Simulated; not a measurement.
# Nudged elastic band run: Si$_{8}$O$_{14}$F, charge -1

Input file:

```yaml
crystal:
  lattice:
    - [-4.1043, -4.1043, 0.0]
    - [4.1043, -4.1043, 0.0]
    - [0.0, 0.0, 5.2834]
  atoms:
    - { symbol: Si, position: [0.50801035, 0.49988716, -0.01444554] }
    - { symbol: Si, position: [0.10165166, 0.49983239, 0.33679652] }
    - { symbol: O, position: [0.199375, 0.49981878, 0.01416078] }
    - { symbol: O, position: [0.00499982, 0.20208565, 0.26847504] }
    - { symbol: O, position: [0.79298163, 0.49997511, -0.02300177] }
    - { symbol: O, position: [0.00508333, 0.79768382, 0.26847328] }
    - { symbol: Si, position: [0.46166348, 0.4998221, 0.47714726] }
    - { symbol: Si, position: [0.00010227, 0.49987695, 0.76748619] }
    - { symbol: O, position: [0.00330261, 0.19194262, 0.75949096] }
    - { symbol: F, position: [0.74627166, 0.5000194, 0.49914849] }
    - { symbol: O, position: [0.00341162, 0.80783507, 0.75949229] }
    - { symbol: Si, position: [0.00342193, -0.00013393, 0.01161576] }
    - { symbol: Si, position: [0.50530505, -0.00011609, 0.24579158] }
    - { symbol: O, position: [0.6998477, -0.00015213, -0.00539389] }
    - { symbol: O, position: [0.51306222, 0.70435663, 0.23099455] }
    - { symbol: O, position: [0.30347547, -4.983e-05, 0.00261493] }
    - { symbol: O, position: [0.51321612, 0.29540192, 0.23099882] }
    - { symbol: Si, position: [0.00095747, -0.00012115, 0.51103382] }
    - { symbol: Si, position: [0.49600727, -0.00015497, 0.74720933] }
    - { symbol: O, position: [0.69700216, -0.00017399, 0.50299461] }
    - { symbol: O, position: [0.47381491, 0.69823607, 0.73887419] }
    - { symbol: O, position: [0.3058691, -6.615e-05, 0.49472474] }
    - { symbol: O, position: [0.47398937, 0.30149273, 0.73886636] }
total_charge: -1
basis:
  ecutwfc: 420.0
kpoints:
  mp_grid: { grid: [3, 3, 3] }
hamiltonian:
  xc: pbesol
  pseudopotentials: { kind: paw, paw: { folder: soft_1 } }
scf:
  occupations: { method: gaussian, width: 0.05 }
  lower_state_search: "off"
neb:
  images: 7
  f_tol: 0.05
  initial_path: linear
  max_iterations: 16
  final_atoms:
    - { symbol: Si, position: [0.4835975, 0.5, 0.0] }
    - { symbol: Si, position: [-0.02375402, 0.5, 0.27400143] }
    - { symbol: O, position: [0.1840604, 0.5, 0.0] }
    - { symbol: O, position: [-0.00790195, 0.19531651, 0.25429784] }
    - { symbol: O, position: [0.79626956, 0.5, 0.0] }
    - { symbol: O, position: [-0.00790195, 0.80468349, 0.25429784] }
    - { symbol: Si, position: [0.56348325, 0.5, 0.5] }
    - { symbol: Si, position: [-0.02375402, 0.5, 0.72599857] }
    - { symbol: O, position: [-0.00790195, 0.19531651, 0.74570216] }
    - { symbol: F, position: [1.27736847, 0.5, 0.5] }
    - { symbol: O, position: [-0.00790195, 0.80468349, 0.74570216] }
    - { symbol: Si, position: [-0.00774891, 0.0, 0.0] }
    - { symbol: Si, position: [0.49577162, 0.0, 0.24808679] }
    - { symbol: O, position: [0.69522954, 0.0, 0.0] }
    - { symbol: O, position: [0.5028259, 0.70332642, 0.23948981] }
    - { symbol: O, position: [0.29414668, 0.0, 0.0] }
    - { symbol: O, position: [0.5028259, 0.29667358, 0.23948981] }
    - { symbol: Si, position: [-0.00484314, 0.0, 0.5] }
    - { symbol: Si, position: [0.49577162, 0.0, 0.75191321] }
    - { symbol: O, position: [0.69042624, 0.0, 0.5] }
    - { symbol: O, position: [0.5028259, 0.70332642, 0.76051019] }
    - { symbol: O, position: [0.29897943, 0.0, 0.5] }
    - { symbol: O, position: [0.5028259, 0.29667358, 0.76051019] }
  order_check: false
```

Run as:

```bash
$ dft run input.yaml --threads 2 --pin off --max-ram 5120MiB --backend cpu --events-out ev --progress --plain --runs-dir out
```

Output, in part (warnings, iteration lines):

```
NEB end point (image 0): max|allowed force component| = 1.060e-2 eV/Å (the criterion of neb.relax_end_points is 1.000e-2)
NEB end point (image 8): max|allowed force component| = 2.058e-2 eV/Å (the criterion of neb.relax_end_points is 1.000e-2)
NEB iter   1: max|band force component| = 1.115e2 eV/Å  barrier→ = 28.6435 eV  barrier← = 27.5244 eV  Δτ_max = 0.1797 Å  (92 SCF iters)
NEB iter   2: max|band force component| = 2.470e1 eV/Å  barrier→ = 11.3848 eV  barrier← = 10.2657 eV  Δτ_max = 0.1915 Å  (61 SCF iters)
NEB iter   3: max|band force component| = 1.278e1 eV/Å  barrier→ = 8.7961 eV  barrier← = 7.6770 eV  Δτ_max = 0.1865 Å  (61 SCF iters)
NEB iter   4: max|band force component| = 4.500e0 eV/Å  barrier→ = 7.9108 eV  barrier← = 6.7917 eV  Δτ_max = 0.1177 Å  (63 SCF iters)
NEB iter   5: max|band force component| = 4.440e0 eV/Å  barrier→ = 7.2144 eV  barrier← = 6.0952 eV  Δτ_max = 0.1828 Å  (57 SCF iters)
NEB iter   6: max|band force component| = 3.738e0 eV/Å  barrier→ = 6.4098 eV  barrier← = 5.2907 eV  Δτ_max = 0.1924 Å  (57 SCF iters)
NEB iter   7: max|band force component| = 6.104e0 eV/Å  barrier→ = 6.0338 eV  barrier← = 4.9146 eV  Δτ_max = 0.0995 Å  (55 SCF iters)
NEB iter   8: max|band force component| = 2.292e0 eV/Å  barrier→ = 5.8023 eV  barrier← = 4.6832 eV  Δτ_max = 0.1483 Å  (54 SCF iters)
NEB iter   9: max|band force component| = 1.969e0 eV/Å  barrier→ = 5.5995 eV  barrier← = 4.4804 eV  Δτ_max = 0.1973 Å  (54 SCF iters)
NEB iter  10: max|band force component| = 3.564e0 eV/Å  barrier→ = 6.1694 eV  barrier← = 5.0503 eV  Δτ_max = 0.1008 Å  (59 SCF iters)
NEB iter  11: max|band force component| = 1.568e0 eV/Å  barrier→ = 5.3863 eV  barrier← = 4.2672 eV  Δτ_max = 0.1921 Å  (55 SCF iters)
NEB iter  12: max|band force component| = 2.928e0 eV/Å  barrier→ = 5.4648 eV  barrier← = 4.3456 eV  Δτ_max = 0.0990 Å  (57 SCF iters)
NEB iter  13: max|band force component| = 1.818e0 eV/Å  barrier→ = 5.4377 eV  barrier← = 4.3186 eV  Δτ_max = 0.0988 Å  (54 SCF iters)
NEB iter  14: max|band force component| = 1.139e0 eV/Å  barrier→ = 5.3869 eV  barrier← = 4.2678 eV  Δτ_max = 0.0982 Å  (50 SCF iters)
NEB iter  15: max|band force component| = 9.114e-1 eV/Å  barrier→ = 5.2876 eV  barrier← = 4.1685 eV  Δτ_max = 0.0984 Å  (50 SCF iters)
NEB iter  16: max|band force component| = 8.730e-1 eV/Å  barrier→ = 5.1447 eV  barrier← = 4.0256 eV  Δτ_max = 0.0984 Å  (49 SCF iters)
Error: NEB band did not converge after 16 iterations: max|band force component| = 8.73e-1 eV/Å (threshold 5.0e-2); raise `neb.max_iterations` in a new run, which can start from the last band evaluated (`neb.initial_path`, with `crystal.atoms` and `neb.final_atoms` set to its first and last images), …
```

The run ended unconverged. The band didn't meet its force threshold, so its energies are provisional: the largest band force was still 0.87 eV/Å, and over the last iterations the top moved between 5.14 and 5.39 eV. Limits of this set-up: coarse k mesh, PAW files made for another functional, no spin, though dangling bonds at a vacancy may carry it, a small cell, in which the defect meets its images, charged cell in a uniform background, uncorrected.

Final band (atoms are numbered from 1 in the order of the input):

```csv
image,path coordinate (Å),energy (eV),Si2–O5 (Å)
0,0.00,0.00,2.61
1,0.82,4.13,2.70
2,1.64,4.95,2.65
3,2.46,5.14,2.46
4,3.29,4.79,2.56
5,4.21,1.81,2.04
6,5.14,1.23,1.69
7,6.05,1.36,1.66
8,6.94,1.12,1.79
```

Time of the run: 25 min on 2 threads of Arm Neoverse V2, with other jobs on the host, peak memory 1.3 GiB.
